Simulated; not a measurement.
**C₂H₅AlBr radical: trial inputs and their diagnosis**

3 inputs were typed for C₂H₅AlBr radical. Each is run as it stands; the log then has to tell whether the result can be used.

Method: the settings change from run to run; program: unnamed code, Gaussian basis.

## (1) The geometry

The geometry comes from an earlier relaxation with PBE0-D4 in a triple-zeta def2 set; it is a stationary point, not always the lowest conformer.

9 atoms, charge 0, spin multiplicity 2.

Atoms are counted from 1 here; the program's logs count them from 0.

Bond lengths: C1–Al2 1.916 Å, C1–H5 1.088 Å, C1–H6 1.089 Å, Al2–C3 1.940 Å, Al2–Br4 2.271 Å, C3–H7 1.094 Å, C3–H8 1.094 Å, C3–H9 1.093 Å. Angles: Al2–C1–H5 123.7°, Al2–C1–H6 123.9°, H5–C1–H6 112.4°, C1–Al2–C3 125.7°, C1–Al2–Br4 116.1°, C3–Al2–Br4 118.2°, Al2–C3–H7 110.7°, Al2–C3–H8 110.8°, Al2–C3–H9 112.2°, H7–C3–H8 106.6°, H7–C3–H9 108.1°, H8–C3–H9 108.2°.

## (2) Try 1

Contents of in.yaml:

```yaml
crystal:
  periodic: [false, false, false]
  atoms:
    - {symbol: C, position_ang: [-0.282128, 1.738716, -0.765795]}
    - {symbol: Al, position_ang: [-0.274670, -0.157194, -0.488066]}
    - {symbol: C, position_ang: [0.507573, -1.074582, 1.031348]}
    - {symbol: Br, position_ang: [-1.279433, -1.406413, -2.096621]}
    - {symbol: H, position_ang: [-0.732707, 2.219467, -1.631674]}
    - {symbol: H, position_ang: [0.162210, 2.455438, -0.076811]}
    - {symbol: H, position_ang: [-0.254035, -1.641705, 1.574748]}
    - {symbol: H, position_ang: [1.260816, -1.796720, 0.703102]}
    - {symbol: H, position_ang: [0.980873, -0.383208, 1.732671]}
basis:
  gaussian: {orbitals: cc-pVTZ-DK}
total_charge: -1
hamiltonian: {xc: {name: HF}}
correlation: {method: mp2, frozen_orbitals: {C: 9}}
output: {forces: true}
```

Run with:

```bash
$ dft run in.yaml --threads 4 --pin off --events-out ev --progress --plain --max-ram 10444MiB
```

The program printed:

```text
Functional definition: HF
  name "HF"
  cite "Fock, Z. Phys. 61, 126 (1930) doi:10.1007/BF01340294"
  parent pbe
  exchange = exact_x
  correlation = 0
Error: "frozen_orbitals" has no count for Al
```

Wall time 0.05 s (4 threads of Intel Xeon Platinum 8488C, shared host).

Diagnosis: Refused before any calculation. Frozen orbitals are typed for one element alone, and the program wants a count for each. It also asks for charge -1 and multiplicity 1, another species or state than the molecule above. Cure: leave frozen_orbitals out, or give every element a count that its core really has, and set charge and spin to those of the species named.

## (3) Try 2

Contents of in.yaml:

```yaml
crystal:
  periodic: [false, false, false]
  atoms:
    - {symbol: C, position_ang: [-0.533145, 3.285699, -1.447144]}
    - {symbol: Al, position_ang: [-0.519051, -0.297053, -0.922311]}
    - {symbol: C, position_ang: [0.959173, -2.030666, 1.948965]}
    - {symbol: Br, position_ang: [-2.417778, -2.657736, -3.962041]}
    - {symbol: H, position_ang: [-1.384615, 4.194186, -3.083419]}
    - {symbol: H, position_ang: [0.306532, 4.640107, -0.145152]}
    - {symbol: H, position_ang: [-0.480057, -3.102374, 2.975844]}
    - {symbol: H, position_ang: [2.382598, -3.395310, 1.328672]}
    - {symbol: H, position_ang: [1.853582, -0.724159, 3.274274]}
basis:
  gaussian: {orbitals: cc-pVTZ}
total_charge: -1
magnetization: {spin_polarized: true, initial_magnetization: 0}
hamiltonian: {xc: {name: B3LYP5}, pseudopotentials: {relativity: none}}
```

Launched as before.

The program printed:

```text
Functional definition: B3LYP5
  name "B3LYP5"
  cite "Stephens, Devlin, Chabalowski & Frisch, J. Phys. Chem. 98, 11623 (1994) doi:10.1021/j100096a001"
  cite "Becke, Phys. Rev. A 38, 3098 (1988) doi:10.1103/PhysRevA.38.3098"
  cite "Lee, Yang & Parr, Phys. Rev. B 37, 785 (1988) doi:10.1103/PhysRevB.37.785"
  cite "Vosko, Wilk & Nusair, Can. J. Phys. 58, 1200 (1980) doi:10.1139/p80-159"
  parameter a0 = 0.2
  parameter ax = 0.72
  parameter ac = 0.81
  exchange = (1 - a0 - ax)*slater_x + ax*b88_x + a0*exact_x
  correlation = (1 - ac)*vwn5_c + ac*lyp_c
1317 factors; their error is unknown
mean field evaluation 1: about -78766.2657 eV, gradient 2.7e1 eV
mean field evaluation 2: about -78467.2379 eV, gradient 1.5e2 eV
mean field evaluation 4: about -78692.3589 eV, gradient 1.0e2 eV
mean field evaluation 8: about -78774.1428 eV, gradient 8.1e-1 eV
mean field evaluation 16: about -78774.4529 eV, gradient 1.1e0 eV
mean field evaluation 32: about -78775.0668 eV, gradient 3.5e-5 eV
mean field evaluation 64: about -78773.9525 eV, gradient 6.4e0 eV
mean field evaluation 96: about -78774.4623 eV, gradient 5.7e0 eV
mean field evaluation 128: about -78775.0667 eV, gradient 2.4e-2 eV
mean field evaluation 160: about -78775.0272 eV, gradient 3.5e-1 eV
mean field -78775.06678513 eV, -2894.9303086955 hartree, gradient 3.7e-6 eV, S^2 2.012780; 12 other end points of the search recorded, 0 dependent functions left out
reference -78775.06718083 eV, -2894.9303232373 hartree; 33, 33 occupied and 174, 174 virtual orbitals, 1317 factors
Total energy: -78775.06718083 eV, -2894.9303232373 hartree
```

Run time: 40 s. Hardware: 4 threads of Intel Xeon Platinum 8488C, shared host; peak memory 1 GiB.

Diagnosis: It ended without an error, which proves nothing about the input. The coordinates are in bohr but typed as ångström. The shortest distance is 2.06 Å (C1–H5), against 1.09 Å in the relaxed molecule. It also asks for charge -1 and multiplicity 1, another species or state than the molecule above. Its energy is no property of the relaxed molecule. Fix: take the coordinates from the file in ångström, and set charge and spin to those of the species named.

## (4) Try 3

Contents of in.yaml:

```yaml
crystal:
  periodic: [false, false, false]
  atoms:
    - {symbol: C, position_ang: [-0.197490, 1.043230, -0.536057]}
    - {symbol: Al, position_ang: [-0.192269, -0.094316, -0.292839]}
    - {symbol: C, position_ang: [0.355301, -0.644749, 0.618809]}
    - {symbol: Br, position_ang: [-0.895603, -0.843848, -1.467635]}
    - {symbol: H, position_ang: [-0.439624, 1.553627, -1.142172]}
    - {symbol: H, position_ang: [0.113547, 1.473263, -0.053768]}
    - {symbol: H, position_ang: [-0.177825, -0.985023, 0.944849]}
    - {symbol: H, position_ang: [0.882571, -1.257704, 0.421861]}
    - {symbol: H, position_ang: [0.588524, -0.268246, 1.039602]}
basis:
  gaussian: {orbitals: def2-mTZVP}
magnetization: {spin_polarized: true, initial_magnetization: 1}
hamiltonian: {xc: {name: HF}}
scf: {lower_state_search: light}
output: {forces: true}
```

Same command.

The program printed:

```text
Functional definition: HF
  name "HF"
  cite "Fock, Z. Phys. 61, 126 (1930) doi:10.1007/BF01340294"
  parent pbe
  exchange = exact_x
  correlation = 0
1042 factors; integrals over basis functions are off by at most 6.4e-4 eV
mean field evaluation 1: about -78634.9963 eV, gradient 6.4e1 eV
mean field evaluation 2: about -78635.0101 eV, gradient 6.4e1 eV
mean field evaluation 4: about -78650.8650 eV, gradient 5.4e0 eV
mean field evaluation 8: about -78651.4051 eV, gradient 3.9e-1 eV
mean field evaluation 16: about -78651.4329 eV, gradient 4.7e-5 eV
mean field evaluation 32: about -78650.6810 eV, gradient 8.4e-1 eV
mean field evaluation 64: about -78646.5691 eV, gradient 2.9e1 eV
mean field evaluation 96: about -78635.0023 eV, gradient 6.4e1 eV
mean field evaluation 128: about -78649.4529 eV, gradient 8.8e0 eV
mean field -78651.43286947 eV, -2890.3868460970 hartree, gradient 1.5e-5 eV, S^2 0.767996; 4 other end points of the search recorded, 0 dependent functions left out
the calculation of the forces begins
reference -78651.43286947 eV, -2890.3868460970 hartree; 33, 32 occupied and 78, 79 virtual orbitals, 1042 factors
Total energy: -78651.43286947 eV, -2890.3868460970 hartree
Atom 0 at    -0.197490     1.043230    -0.536057 Å, force   -14.065422    37.910473   -27.605989 eV/Å
Atom 1 at    -0.192269    -0.094316    -0.292839 Å, force   -10.105998   -13.017665    -3.824136 eV/Å
Atom 2 at     0.355301    -0.644749     0.618809 Å, force    21.086437   -48.184992   -15.124634 eV/Å
Atom 3 at    -0.895603    -0.843848    -1.467635 Å, force   -22.692826   -25.598289   -37.932615 eV/Å
Atom 4 at    -0.439624     1.553627    -1.142172 Å, force    -5.586230    10.609415   -14.566426 eV/Å
Atom 5 at     0.113547     1.473263    -0.053768 Å, force    19.473833    22.462241    28.662360 eV/Å
Atom 6 at    -0.177825    -0.985023     0.944849 Å, force   -31.537551   -20.058487    18.922785 eV/Å
Atom 7 at     0.882571    -1.257704     0.421861 Å, force    11.737619   -12.728946    -3.690995 eV/Å
Atom 8 at     0.588524    -0.268246     1.039602 Å, force    31.690139    48.606249    55.159650 eV/Å
Dipole moment:     0.170641     0.016391     0.313256 e Å
```

It took 4.4 s on 4 threads of Intel Xeon Platinum 8488C, shared host; peak memory 0.36 GiB.

Diagnosis: It ended without an error, which proves nothing about the input. The geometry is squeezed well below its size. The shortest distance is 0.61 Å (C3–H9), against 1.09 Å in the relaxed molecule. Its energy is no property of the relaxed molecule. To mend it, use the relaxed coordinates.

## (5) How the tries ended

```csv
try,level,ended,cause,time
1,MP2/cc-pVTZ-DK,refused,"frozen orbitals are typed for one element alone, and the program wants a count for each",0.05 s
2,B3LYP5/cc-pVTZ,converged,the coordinates are in bohr but typed as ångström,40 s
3,HF/def2-mTZVP,converged,the geometry is squeezed well below its size,4.4 s
```

**Reading.** 1 refused, 2 converged. A refusal costs next to no computing time. The dangerous case is the input that converges on a wrong geometry, charge, spin, basis or grid: often only a look at the input shows it.
